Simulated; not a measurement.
# Ta₂N: an internal coordinate against the cell, part 3 of 4

Aim: map the energy of Ta2N (P-31m, No. 162; 9 atoms in the cell) over two coordinates, and find its wells, ridges and stiffness.

DFT PBE, scalar-relativistic, plane waves, PAW. The steps go on from the part before.

### Step 4. Reference cell

The input, input.yaml:

```yaml
crystal:
  lattice:
    - [5.3140726747, 0.0, 0.0]
    - [-2.6570363373, 4.6021219338, 0.0]
    - [0.0, 0.0, 4.9556489437]
  atoms:
    - { symbol: Ta, position: [0.6670723593, 0.6670723593, 0.7528547364] }
    - { symbol: Ta, position: [0.0, 0.3329276407, 0.7528547364] }
    - { symbol: Ta, position: [0.3329276407, 0.0, 0.7528547364] }
    - { symbol: Ta, position: [0.3329276407, 0.3329276407, 0.2471452636] }
    - { symbol: Ta, position: [0.0, 0.6670723593, 0.2471452636] }
    - { symbol: Ta, position: [0.6670723593, 0.0, 0.2471452636] }
    - { symbol: "N", position: [0.6666666667, 0.3333333333, 0.5] }
    - { symbol: "N", position: [0.3333333333, 0.6666666667, 0.5] }
    - { symbol: "N", position: [0.0, 0.0, 0.0] }
basis:
  ecutwfc: 520.0
kpoints:
  mp_grid: { grid: [9, 9, 8] }
hamiltonian:
  xc: pbe
  pseudopotentials: { kind: paw, paw: { folder: soft_1 } }
scf:
  occupations: { method: gaussian, width: 0.15 }
output:
  forces: true
  stress: true
  eigenvalues: true
  write_density: true
  write_potential: true
  elf: true
  volumetric_format: npy
```

Started as:

```console
> dft run input.yaml --threads 4 --pin off --max-ram 8192MiB --backend cpu --events-out ev --progress --plain --runs-dir out
```

The program printed:

```text
Warning: RAYON_NUM_THREADS=4 ignored (pool sized by the plan → 4); use --threads N
Engine: dft, x86_64-unknown-linux-gnu
Pseudopotentials: kind: paw
Pseudopotential: Ta, paw, valence charge 13, recommended cutoff 420 eV (normal), <dir>
Pseudopotential: N, paw, valence charge 5, recommended cutoff 420 eV (normal), <dir>
Functional definition: PBE
  parameter kappa = 0.804
  parameter beta = 0.06672455060314922
  exchange = pbe_x(kappa = kappa, mu = beta*pi^2/3)
  correlation = pbe_c(beta = beta)
Crystal: 9 atoms, lattice volume = 121.195 Å³
Basis set: ecut = 520 eV, 3223 PW (Γ), exchange–correlation on 80×80×80 points (8 copies of the dense FFT grid, shifted against one another)
Bands: 56, of which v1, the nominal top of the filled ones, is band 47 counted from 1 (46 counted from 0)
Symmetry: 12 space group operations
Space group: P-31m (ITA 162), of the structure as read, at distance tolerance 4.9e-5 Å
k-points: 81 of 648
Non-local potential: Ta, projectors of the file, l = 0: 3, l = 1: 2, l = 2: 2, l = 3: 1
Non-local potential: N, projectors of the file, l = 0: 2, l = 1: 2, l = 2: 1
PAW form: soft (Blöchl's): semilocal exchange-correlation on the pseudo side does not see the compensation charge
PAW one-centre angular grid: Ta, 590 points (default); XC on 64 Gauss nodes
PAW one-centre angular grid: N, 110 points (default); XC on 64 Gauss nodes
Initial density: superposition of atomic densities (chi_scale 0.1, normalization cell, long waves kept (reshape's long-wave potential 0.02 eV rms))
Initial wavefunctions: pseudopotential atomic-orbital guess
Functional: x = pbe(κ = 0.804, μ = 0.2195149727645171), c = pbe(β = 0.06672455060314922)
SCF iter   1: F=—  HF=-60760.503454 eV  |F-HF|=—  |Δ(HF+E_count)|=         —  Δρ=4.41e-2  dr2=3.31e0  ethr=3.10e-3  ⟨swp⟩=5.3  Hψ=17455  notcnv=0
preconditioner: auto → Kerker (q_TF=auto, 2.611 Å⁻¹)  [metal: Δε(μ)=0.030 eV  Ē_g=7.902 eV  σ=0.150 eV  W_gap=0.11  n_scr=28 (ndim 8)  ℏωp=22.6 eV  f_vac=0.000  D(μ)=2.83/eV (n_scr^D=20)]
SCF iter   2: F=—  HF=-60760.060592 eV  |F-HF|=—  |Δ(HF+E_count)|=   4.43e-1  Δρ=2.76e-2  dr2=1.35e0  ethr=3.10e-3  ⟨swp⟩=2.0  Hψ=5782  notcnv=0  defer=182
SCF iter   3: F=—  HF=-60759.722624 eV  |F-HF|=—  |Δ(HF+E_count)|=   3.38e-1  Δρ=7.01e-3  dr2=8.52e-2  ethr=1.45e-3  ⟨swp⟩=2.6  Hψ=7500  notcnv=0  defer=187
SCF iter   4: F=—  HF=-60759.702283 eV  |F-HF|=—  |Δ(HF+E_count)|=   2.03e-2  Δρ=2.18e-3  dr2=6.67e-3  ethr=9.16e-5  ⟨swp⟩=2.0  Hψ=7072  notcnv=0  defer=174
SCF iter   5: F=—  HF=-60759.700688 eV  |F-HF|=—  |Δ(HF+E_count)|=   1.59e-3  Δρ=4.31e-4  dr2=1.74e-4  ethr=7.17e-6  ⟨swp⟩=2.0  Hψ=5912  notcnv=0  defer=174
SCF iter   6: F=—  HF=-60759.700659 eV  |F-HF|=—  |Δ(HF+E_count)|=   2.95e-5  Δρ=1.29e-4  dr2=2.54e-5  ethr=1.87e-7  ⟨swp⟩=2.0  Hψ=6131  notcnv=0  defer=174
SCF iter   7: F=—  HF=-60759.700645 eV  |F-HF|=—  |Δ(HF+E_count)|=   1.40e-5  Δρ=5.87e-5  dr2=4.41e-6  ethr=2.74e-8  ⟨swp⟩=2.0  Hψ=6187  notcnv=0  defer=174
SCF iter   8: F=—  HF=-60759.700644 eV  |F-HF|=—  |Δ(HF+E_count)|=   1.02e-6  Δρ=1.04e-5  dr2=1.78e-7  ethr=4.74e-9  ⟨swp⟩=2.0  Hψ=6095  notcnv=0  defer=174
SCF iter   9: F=-60759.700644 eV  HF=-60759.700644 eV  |F-HF|=8.73e-10  |Δ(HF+E_count)|=   4.64e-8  Δρ=1.43e-6  dr2=2.47e-9  ethr=1.08e-10  ⟨swp⟩=16.5  Hψ=30128  notcnv=0
SCF 1 converged in 9 iterations: F = -60759.700644 eV  dr2 = 2.47e-9
SCF converged after 9 iterations
Free energy (F): -60759.700644 eV
Harris-Foulkes:  -60759.700644 eV  (|F-HF|=8.73e-10)
Internal energy: -60759.666726 eV  (E = F + TS)
E sigma→0 (E₀):  -60759.683685 eV
Entropy (-TS):   -0.033917 eV (-3.769 meV/atom)
Fermi energy:    19.541563 eV
--- Per-component energies (eV) ---
  E_band       = -532.386356
  E_kinetic    = 2746.849923
  E_local      = -3638.952959  (includes V_loc(G=0)·N_el)
  E_nonlocal   = 38.707948
  E_hartree    = 1315.793149
  E_xc         = -2107.802397
  E_vxc        = -1630.863498  (∫ρ·V_xc dr)
  E_paw        = -50212.595264  (= ΣΔE_a)
  E_vpaw       = -679.714921  (= ΣTr[D̂ρ^β])
  E_aug_tail   = 0.000112  (compensation charges beyond the density's cutoff)
  E_ewald      = -8901.667239
  E_smearing   = -0.033917  (= −TS)
  E_closure    = 0.000000  (closes the sum)
  Σ components = -60759.700644   (vs F -60759.700644, Δ=0.00e0)
--- Forces (eV/Å), atoms counted from 1 ---
  atom   1  Ta    -0.00168164    -0.00291269     0.00895443
  atom   2  Ta    -0.00168164     0.00291269     0.00895443
  atom   3  Ta     0.00336329    -0.00000000     0.00895443
  atom   4  Ta     0.00168164     0.00291269    -0.00895443
  atom   5  Ta     0.00168164    -0.00291269    -0.00895443
  atom   6  Ta    -0.00336329     0.00000000    -0.00895443
  atom   7  N     -0.00000000    -0.00000000    -0.00000000
  atom   8  N      0.00000000     0.00000000     0.00000000
  atom   9  N      0.00000000    -0.00000000    -0.00000000
  max |Σ_I F_I| component: 5.78e-18 eV/Å
--- Stress (GPa, compression-positive) ---
        0.013129      -0.000000       0.000000
       -0.000000       0.013129       0.000000
        0.000000       0.000000       0.048408
  P = ⅓ Tr σ = 0.0249 GPa (0.249 kbar)
--- Band table (eV; the first three rows and the last of 81) ---
  k-point 0: bands = ["-48.8990", "-48.8278", "-48.8153", "-48.8153", "-48.8147", "-48.8147", "-16.1330", "-15.7633", "-15.6106", "-15.6106", "-15.5924", "-15.5924", "-15.5461", "-15.4720", "-15.4374", "-15.3491", "-15.3491", "-15.3284", "-15.3284", "-15.0791", "-15.0791", "-14.9821", "-14.9821", "-14.9356", "1.8109", "3.2022", "3.7664", "11.0538", "12.3802", "12.3802", "12.6467", "12.6467", "13.2839", "13.2839", "13.4089", "13.5668", "13.6982", "16.4282", "16.8985", "16.8985", "17.5813", "17.5813", "17.8848", "18.7614", "19.0721", "19.0721", "19.1650", "19.4521", "19.4521", "20.2509", "20.2509", "21.2268", "21.2268", "22.4013", "22.4416", "23.0298"]
  k-point 1: bands = ["-48.8963", "-48.8305", "-48.8154", "-48.8154", "-48.8145", "-48.8145", "-16.1038", "-15.7517", "-15.6979", "-15.6979", "-15.5312", "-15.5304", "-15.5304", "-15.4901", "-15.4498", "-15.3902", "-15.3902", "-15.2671", "-15.2671", "-15.0714", "-15.0714", "-14.9817", "-14.9817", "-14.9679", "1.8859", "3.2078", "3.6939", "11.1004", "11.9625", "11.9625", "13.0096", "13.0096", "13.1771", "13.3217", "13.3217", "13.3886", "14.1881", "16.5144", "16.9755", "16.9755", "17.5734", "17.5734", "17.8320", "18.6346", "18.8379", "18.8379", "19.1443", "19.6528", "19.6528", "20.4700", "20.4700", "21.1593", "21.1593", "22.0326", "22.4498", "22.9432"]
  k-point 2: bands = ["-48.8886", "-48.8382", "-48.8157", "-48.8157", "-48.8142", "-48.8142", "-16.0214", "-15.7821", "-15.7821", "-15.7188", "-15.5508", "-15.5459", "-15.5459", "-15.4846", "-15.4800", "-15.3596", "-15.3596", "-15.2118", "-15.2118", "-15.0559", "-15.0548", "-15.0548", "-14.9773", "-14.9773", "2.0982", "3.2212", "3.4876", "11.2291", "11.5296", "11.5296", "12.7998", "13.0427", "13.0427", "13.3409", "13.6847", "13.6847", "14.8683", "16.7450", "17.1401", "17.1401", "17.5963", "17.5963", "17.7100", "18.3023", "18.5127", "18.5127", "18.9466", "19.9498", "19.9498", "20.9262", "20.9262", "21.1462", "21.1462", "21.2993", "22.5261", "22.5261"]
  k-point 80: bands = ["-48.8502", "-48.8500", "-48.8500", "-48.8127", "-48.8119", "-48.8119", "-15.8881", "-15.8881", "-15.8270", "-15.6270", "-15.5401", "-15.5401", "-15.5199", "-15.5199", "-15.4837", "-15.3177", "-15.2611", "-15.2611", "-15.2030", "-15.2030", "-15.1357", "-15.0178", "-14.9750", "-14.9750", "2.9380", "2.9380", "2.9594", "11.1930", "11.4521", "11.4521", "12.9040", "12.9040", "13.4116", "13.6536", "13.8073", "13.8073", "15.4335", "15.7918", "15.7918", "16.1719", "16.6636", "16.6636", "17.7435", "17.7435", "18.0368", "19.6145", "19.6145", "20.2576", "21.2182", "21.6211", "21.6211", "22.0488", "22.0488", "22.1395", "22.8922", "22.8922"]
```

Run time: 11 s. Hardware: 4 threads of AMD EPYC 7B13 (Zen 3), shared host; peak memory 0.9 GiB.

Density in a lattice plane of the grid's cell (edges 5.31 and 4.96 Å, at 0.000 of the third edge), which holds Ta and N.

Values in e/Å³, 12 rows by 12 columns:
```
2.88 1.69 0.65 0.88 1.52 0.89 0.37 0.27 0.25 0.25 0.50 1.65
0.77 0.60 0.83 3.48 4.65 3.42 0.78 0.29 0.24 0.24 0.31 0.56
0.27 0.29 1.15 4.52 3.21 4.47 1.13 0.28 0.24 0.24 0.24 0.26
0.17 0.21 0.72 3.30 4.51 3.27 0.66 0.23 0.22 0.23 0.23 0.19
0.15 0.18 0.31 0.85 1.44 0.79 0.28 0.20 0.21 0.23 0.21 0.17
0.15 0.17 0.22 0.28 0.29 0.25 0.23 0.25 0.29 0.28 0.22 0.17
0.15 0.17 0.21 0.23 0.21 0.20 0.28 0.79 1.44 0.85 0.31 0.18
0.17 0.19 0.23 0.23 0.22 0.23 0.66 3.27 4.51 3.30 0.72 0.21
0.27 0.26 0.24 0.24 0.24 0.28 1.13 4.47 3.21 4.52 1.15 0.29
0.77 0.56 0.31 0.24 0.24 0.29 0.78 3.42 4.65 3.48 0.83 0.60
2.88 1.65 0.50 0.25 0.25 0.27 0.37 0.89 1.52 0.88 0.65 1.69
3.29 2.71 0.69 0.31 0.32 0.30 0.28 0.30 0.32 0.31 0.69 2.71
```
Columns run along the first of these edges and rows up along the second, over one cell in 12 and 12 even steps from the bottom left corner. Atoms in the plane (fractional): Ta at (0.33, 0.75), Ta at (0.67, 0.25), N at (0.00, 0.00).

ELF in the same plane.

Ten even steps from '0' (0.00) to '9' (0.78):
```
469962234433456654457996
999733689874347876445899
986337987897446886433578
553259841489535786533345
332259841489523676543333
332247987997313566665433
333224789863112456776544
444433334321122345666654
445554432211111223445554
445666654322112343333444
344567765421136898742233
333456666531379978974223
333334567632598414895223
554333568753598414895235
987533468864479878973368
999854467874347898633799
469975445665433443226996
028984223344444332248982
```
Columns run along the first of these edges and rows up along the second, over one cell in 24 and 18 even steps from the bottom left corner. Atoms in the plane (fractional): Ta at (0.33, 0.75), Ta at (0.67, 0.25), N at (0.00, 0.00).

Both are smooth fields of the valence electrons: close to the nuclei they are not physical.

Maxima of ELF outside the ion cores: 0.81 in the shell around N, 0.7 Å from N; 0.67 beside Ta, off the lines to its neighbours, 1.6 Å from Ta; 0.58 between the atoms, 1.7 Å from Ta.

### Step 5. Setting up the map

Atoms count from 1 in the order of the input.

The energy is mapped over a free internal coordinate and the cell.

First coordinate, shift of Ta1 along [1 1 0], its symmetry partners moved as symmetry demands (measured in the relaxed cell): 9 values from −0.250 Å. Second coordinate, c/a of the conventional cell at fixed volume: 9 values from 0.858 to 1.007.

Nothing else is relaxed (all other coordinates fixed). Energies count from the relaxed crystal. Points are written as (first, second).

Of the runs on the grid, 8 are shown in the steps below; the others differ only in the two coordinates.

### Step 6. Grid point (0.250 Å, 1.007)

The input, input.yaml:

```yaml
crystal:
  lattice:
    - [5.1794057167, 0.0, 0.0]
    - [-2.5897028583, 4.4854969272, 0.0]
    - [0.0, 0.0, 5.2166974379]
  atoms:
    - { symbol: Ta, position: [0.714117256, 0.714117256, 0.7528547364] }
    - { symbol: Ta, position: [0.0, 0.285882744, 0.7528547364] }
    - { symbol: Ta, position: [0.285882744, 0.0, 0.7528547364] }
    - { symbol: Ta, position: [0.285882744, 0.285882744, 0.2471452636] }
    - { symbol: Ta, position: [0.0, 0.714117256, 0.2471452636] }
    - { symbol: Ta, position: [0.714117256, 0.0, 0.2471452636] }
    - { symbol: "N", position: [0.6666666667, 0.3333333333, 0.5] }
    - { symbol: "N", position: [0.3333333333, 0.6666666667, 0.5] }
    - { symbol: "N", position: [0.0, 0.0, 0.0] }
basis:
  ecutwfc: 520.0
kpoints:
  mp_grid: { grid: [9, 9, 8] }
hamiltonian:
  xc: pbe
  pseudopotentials: { kind: paw, paw: { folder: soft_1 } }
scf:
  occupations: { method: gaussian, width: 0.15 }
output:
  forces: true
  stress: true
  eigenvalues: true
```

Started as:

```console
> dft run input.yaml --threads 4 --pin off --max-ram 8192MiB --backend cpu --events-out ev --progress --plain --runs-dir out
```

The program printed (excerpt; [...] marks lines left out):

```text
Warning: RAYON_NUM_THREADS=4 ignored (pool sized by the plan → 4); use --threads N
[...]
Pseudopotentials: kind: paw
Pseudopotential: Ta, paw, valence charge 13, recommended cutoff 420 eV (normal), <dir>
Pseudopotential: N, paw, valence charge 5, recommended cutoff 420 eV (normal), <dir>
Functional definition: PBE
[...]
Crystal: 9 atoms, lattice volume = 121.195 Å³
[...]
  atom   5  Ta     4.48418184    -7.76683078     2.87845789
  atom   6  Ta    -8.96836369     0.00000000     2.87845789
  atom   7  N     -0.00000000     0.00000000     0.00000000
  atom   8  N      0.00000000    -0.00000000     0.00000000
[...]
--- Stress (GPa, compression-positive) ---
       32.405905      -0.000000       0.000000
       -0.000000      32.405905       0.000000
        0.000000       0.000000       6.455951
  P = ⅓ Tr σ = 23.7559 GPa (237.559 kbar)
--- Band table (eV; the first three rows and the last of 81) ---
[...]
```

Run time: 8.4 s. Hardware: 4 threads of AMD EPYC 7B13 (Zen 3), shared host; peak memory 0.91 GiB.

On the map this point reads 699 meV/atom.

### Step 7. Point (0.125 Å, 0.933)

The input, input.yaml:

```yaml
crystal:
  lattice:
    - [5.3140726747, 0.0, 0.0]
    - [-2.6570363373, 4.6021219338, 0.0]
    - [0.0, 0.0, 4.9556489437]
  atoms:
    - { symbol: Ta, position: [0.6905948076, 0.6905948076, 0.7528547364] }
    - { symbol: Ta, position: [0.0, 0.3094051924, 0.7528547364] }
    - { symbol: Ta, position: [0.3094051924, 0.0, 0.7528547364] }
    - { symbol: Ta, position: [0.3094051924, 0.3094051924, 0.2471452636] }
    - { symbol: Ta, position: [0.0, 0.6905948076, 0.2471452636] }
    - { symbol: Ta, position: [0.6905948076, 0.0, 0.2471452636] }
    - { symbol: "N", position: [0.6666666667, 0.3333333333, 0.5] }
    - { symbol: "N", position: [0.3333333333, 0.6666666667, 0.5] }
    - { symbol: "N", position: [0.0, 0.0, 0.0] }
basis:
  ecutwfc: 520.0
kpoints:
  mp_grid: { grid: [9, 9, 8] }
hamiltonian:
  xc: pbe
  pseudopotentials: { kind: paw, paw: { folder: soft_1 } }
scf:
  occupations: { method: gaussian, width: 0.15 }
output:
  forces: true
  stress: true
  eigenvalues: true
```

Started as:

```console
> dft run input.yaml --threads 4 --pin off --max-ram 8192MiB --backend cpu --events-out ev --progress --plain --runs-dir out
```

The program printed (excerpt; [...] marks lines left out):

```text
[...]
SCF converged after 8 iterations
Free energy (F): -60758.445135 eV
[...]
E sigma→0 (E₀):  -60758.420764 eV
Entropy (-TS):   -0.048742 eV (-5.416 meV/atom)
Fermi energy:    19.282734 eV
[...]
--- Forces (eV/Å), atoms counted from 1 ---
  atom   1  Ta    -1.75273951    -3.03583389    -1.32961229
  atom   2  Ta    -1.75273951     3.03583389    -1.32961229
  atom   3  Ta     3.50547903    -0.00000000    -1.32961229
[...]
  atom   5  Ta     1.75273951    -3.03583389     1.32961229
  atom   6  Ta    -3.50547903     0.00000000     1.32961229
  atom   7  N     -0.00000000    -0.00000000    -0.00000000
  atom   8  N      0.00000000     0.00000000     0.00000000
[...]
--- Stress (GPa, compression-positive) ---
        6.574475       0.000000       0.000000
        0.000000       6.574475       0.000000
        0.000000       0.000000       3.788323
  P = ⅓ Tr σ = 5.6458 GPa (56.458 kbar)
--- Band table (eV; the first three rows and the last of 81) ---
[...]
```

It took 8.2 s on 4 threads of AMD EPYC 7B13 (Zen 3), shared host; peak memory 0.91 GiB.

Energy on the map's scale: 140 meV/atom.

### Step 8. The run at (0.000 Å, 0.951)

The input, input.yaml:

```yaml
crystal:
  lattice:
    - [5.2791162262, 0.0, 0.0]
    - [-2.6395581131, 4.5718487614, 0.0]
    - [0.0, 0.0, 5.0214953543]
  atoms:
    - { symbol: Ta, position: [0.6670723593, 0.6670723593, 0.7528547364] }
    - { symbol: Ta, position: [0.0, 0.3329276407, 0.7528547364] }
    - { symbol: Ta, position: [0.3329276407, 0.0, 0.7528547364] }
    - { symbol: Ta, position: [0.3329276407, 0.3329276407, 0.2471452636] }
    - { symbol: Ta, position: [0.0, 0.6670723593, 0.2471452636] }
    - { symbol: Ta, position: [0.6670723593, 0.0, 0.2471452636] }
    - { symbol: "N", position: [0.6666666667, 0.3333333333, 0.5] }
    - { symbol: "N", position: [0.3333333333, 0.6666666667, 0.5] }
    - { symbol: "N", position: [0.0, 0.0, 0.0] }
basis:
  ecutwfc: 520.0
kpoints:
  mp_grid: { grid: [9, 9, 8] }
hamiltonian:
  xc: pbe
  pseudopotentials: { kind: paw, paw: { folder: soft_1 } }
scf:
  occupations: { method: gaussian, width: 0.15 }
output:
  forces: true
  stress: true
  eigenvalues: true
```

Started as:

```console
> dft run input.yaml --threads 4 --pin off --max-ram 8192MiB --backend cpu --events-out ev --progress --plain --runs-dir out
```

The program printed (excerpt; [...] marks lines left out):

```text
[...]
SCF converged after 9 iterations
Free energy (F): -60759.675244 eV
[...]
E sigma→0 (E₀):  -60759.657511 eV
Entropy (-TS):   -0.035466 eV (-3.941 meV/atom)
Fermi energy:    19.524378 eV
[...]
--- Forces (eV/Å), atoms counted from 1 ---
  atom   1  Ta    -0.01972673    -0.03416770     0.02290422
  atom   2  Ta    -0.01972673     0.03416770     0.02290422
  atom   3  Ta     0.03945347     0.00000000     0.02290422
[...]
  atom   5  Ta     0.01972673    -0.03416770    -0.02290422
  atom   6  Ta    -0.03945347    -0.00000000    -0.02290422
  atom   7  N      0.00000000     0.00000000     0.00000000
  atom   8  N      0.00000000    -0.00000000     0.00000000
[...]
--- Stress (GPa, compression-positive) ---
        1.665530       0.000000      -0.000000
        0.000000       1.665530      -0.000000
       -0.000000      -0.000000      -3.402983
  P = ⅓ Tr σ = -0.0240 GPa (-0.240 kbar)
--- Band table (eV; the first three rows and the last of 81) ---
[...]
```

It took 8.3 s on 4 threads of AMD EPYC 7B13 (Zen 3), shared host; peak memory 0.91 GiB.

On the map this point reads 2.8 meV/atom.

### Step 9. The run at (0.062 Å, 0.858)

The input, input.yaml:

```yaml
crystal:
  lattice:
    - [5.4639445277, 0.0, 0.0]
    - [-2.7319722638, 4.7319147659, 0.0]
    - [0.0, 0.0, 4.6875180103]
  atoms:
    - { symbol: Ta, position: [0.6788335835, 0.6788335835, 0.7528547364] }
    - { symbol: Ta, position: [0.0, 0.3211664165, 0.7528547364] }
    - { symbol: Ta, position: [0.3211664165, 0.0, 0.7528547364] }
    - { symbol: Ta, position: [0.3211664165, 0.3211664165, 0.2471452636] }
    - { symbol: Ta, position: [0.0, 0.6788335835, 0.2471452636] }
    - { symbol: Ta, position: [0.6788335835, 0.0, 0.2471452636] }
    - { symbol: "N", position: [0.6666666667, 0.3333333333, 0.5] }
    - { symbol: "N", position: [0.3333333333, 0.6666666667, 0.5] }
    - { symbol: "N", position: [0.0, 0.0, 0.0] }
basis:
  ecutwfc: 520.0
kpoints:
  mp_grid: { grid: [9, 9, 8] }
hamiltonian:
  xc: pbe
  pseudopotentials: { kind: paw, paw: { folder: soft_1 } }
scf:
  occupations: { method: gaussian, width: 0.15 }
output:
  forces: true
  stress: true
  eigenvalues: true
```

Started as:

```console
> dft run input.yaml --threads 4 --pin off --max-ram 8192MiB --backend cpu --events-out ev --progress --plain --runs-dir out
```

The program printed (excerpt; [...] marks lines left out):

```text
[...]
SCF converged after 9 iterations
Free energy (F): -60758.938814 eV
[...]
E sigma→0 (E₀):  -60758.917574 eV
Entropy (-TS):   -0.042480 eV (-4.720 meV/atom)
Fermi energy:    19.423437 eV
[...]
--- Forces (eV/Å), atoms counted from 1 ---
  atom   1  Ta    -0.73739381    -1.27720354    -0.80877470
  atom   2  Ta    -0.73739381     1.27720354    -0.80877470
  atom   3  Ta     1.47478762    -0.00000000    -0.80877470
[...]
  atom   5  Ta     0.73739381    -1.27720354     0.80877470
  atom   6  Ta    -1.47478762     0.00000000     0.80877470
  atom   7  N     -0.00000000    -0.00000000     0.00000000
  atom   8  N      0.00000000    -0.00000000    -0.00000000
[...]
--- Stress (GPa, compression-positive) ---
       -5.159004      -0.000000      -0.000000
       -0.000000      -5.159004      -0.000000
       -0.000000      -0.000000      18.210532
  P = ⅓ Tr σ = 2.6308 GPa (26.308 kbar)
--- Band table (eV; the first three rows and the last of 81) ---
[...]
```

It took 7.5 s on 4 threads of AMD EPYC 7B13 (Zen 3), shared host; peak memory 0.92 GiB.

That is 85 meV/atom from the zero.

[end of part 3 of 4]
